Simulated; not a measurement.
A first try at a convergence test of the plane-wave cutoff of Y2Mg, space group P-6m2, using the DFT code, driven from Python.

Contents of `y2mg.cif`:
```cif
data_Y2Mg
_cell_length_a 3.550500
_cell_length_b 3.550500
_cell_length_c 16.711759
_cell_angle_alpha 90.00000
_cell_angle_beta 90.00000
_cell_angle_gamma 120.00000
_symmetry_space_group_name_H-M 'P 1'
_symmetry_Int_Tables_number 1
loop_
_symmetry_equiv_pos_as_xyz
'x, y, z'
loop_
_atom_site_label
_atom_site_type_symbol
_atom_site_fract_x
_atom_site_fract_y
_atom_site_fract_z
Y1 Y    0.000000    0.000000    0.500000
Y2 Y    0.666667    0.333333    0.328893
Y3 Y    0.666667    0.333333    0.000000
Y4 Y    0.666667    0.333333    0.671107
Mg5 Mg    0.000000    0.000000    0.164723
Mg6 Mg    0.000000    0.000000    0.835277
```

`ecut_y2mg.py`:
```python
"""Convergence of Y2Mg with the plane-wave cutoff."""

import dft as az
from ase.io import read
import pandas as pd

XC = "lda"
KGRID = (8, 8, 2)
SMEARING_WIDTH = 0.05


def main() -> None:
    atoms = read("y2mg.cif")
    structure = az.Crystal.from_ase(atoms)

    calc = (
        structure.calculation()
        .functional(XC)
        .kpoints(*KGRID)
        .occupations(az.OccupationsMethod.COLD, width=SMEARING_WIDTH)
    )

    rows = []
    for value in [250, 300, 350, 400]:
        data = calc.basis(value).report
        rows.append((value, data["free_energy_ev"] / len(data["lattice"]["sites"]), data["n_iterations"], data["n_pw"]))

    table = pd.DataFrame(rows, columns=["cutoff (eV)", "F/atom (eV)", "iterations", "plane waves"])
    print(table.round(5).to_string(index=False))

    # differences from the last row
    for row in rows[:-1]:
        shift = 1000 * (row[1] - rows[-1][1])
        print(f"{row[0]}: {shift:+.2f} meV/atom" + ("  (within 5 meV)" if abs(shift) < 5 else ""))


if __name__ == "__main__":
    main()
```

```console
$ python ecut_y2mg.py
Traceback (most recent call last):
  File "ecut_y2mg.py", line 38, in <module>
    main()
    ~~~~^^
  File "ecut_y2mg.py", line 25, in main
    data = calc.basis(value).report
           ^^^^^^^^^^^^^^^^^^^^^^^^
AttributeError: 'Calculation' object has no attribute 'report'
```

What is wrong, and how is it mended?

The fault: the calculation is never run. The correction:

```diff
--- before
+++ after
@@ -24,3 +24,3 @@
     for value in [250, 300, 350, 400]:
-        data = calc.basis(value).report
+        data = calc.basis(value).run().report
         rows.append((value, data["free_energy_ev"] / len(data["lattice"]["sites"]), data["n_iterations"], data["n_pw"]))
```

The mended script runs so:

```console
$ python ecut_y2mg.py
DeckWarning: the atoms were moved onto the symmetric positions of the space group found under crystal.symmetry.tolerance 1.0e-5 (fractional; no operation is sought that the atoms, as they stand in a round, miss by more than twice it, and no atom is moved by as much as it), and the run uses the moved positions. Before [...]
DeckWarning: basis.ecutwfc = 250 eV is below the records' recommended 420 eV, and the density's cutoff is lower with it unless basis.ecutrho_ratio is high enough to keep the records' density cutoff: compare with a run at a higher cutoff
DeckWarning: basis.ecutwfc = 300 eV is below the records' recommended 420 eV, and the density's cutoff is lower with it unless basis.ecutrho_ratio is high enough to keep the records' density cutoff: compare with a run at a higher cutoff
DeckWarning: basis.ecutwfc = 350 eV is below the records' recommended 420 eV, and the density's cutoff is lower with it unless basis.ecutrho_ratio is high enough to keep the records' density cutoff: compare with a run at a higher cutoff
DeckWarning: basis.ecutwfc = 400 eV is below the records' recommended 420 eV, and the density's cutoff is lower with it unless basis.ecutrho_ratio is high enough to keep the records' density cutoff: compare with a run at a higher cutoff
 cutoff (eV)  F/atom (eV)  iterations  plane waves
         250  -3130.68626           8         1645
         300  -3130.80732           8         2087
         350  -3130.81949           8         2787
         400  -3130.82017           8         3301
250: +133.91 meV/atom
300: +12.85 meV/atom
350: +0.68 meV/atom  (within 5 meV)
```
(Warnings from the package without file and line, shortened.)

Reading the output:
- This cell is a computed structure, which may not be the phase found in nature.
- Shifts are counted from the last row, which is itself no proven limit.
- Run time: 23 s on 1 thread of Arm Neoverse V2 (shared host), peak memory 0.52 GiB.
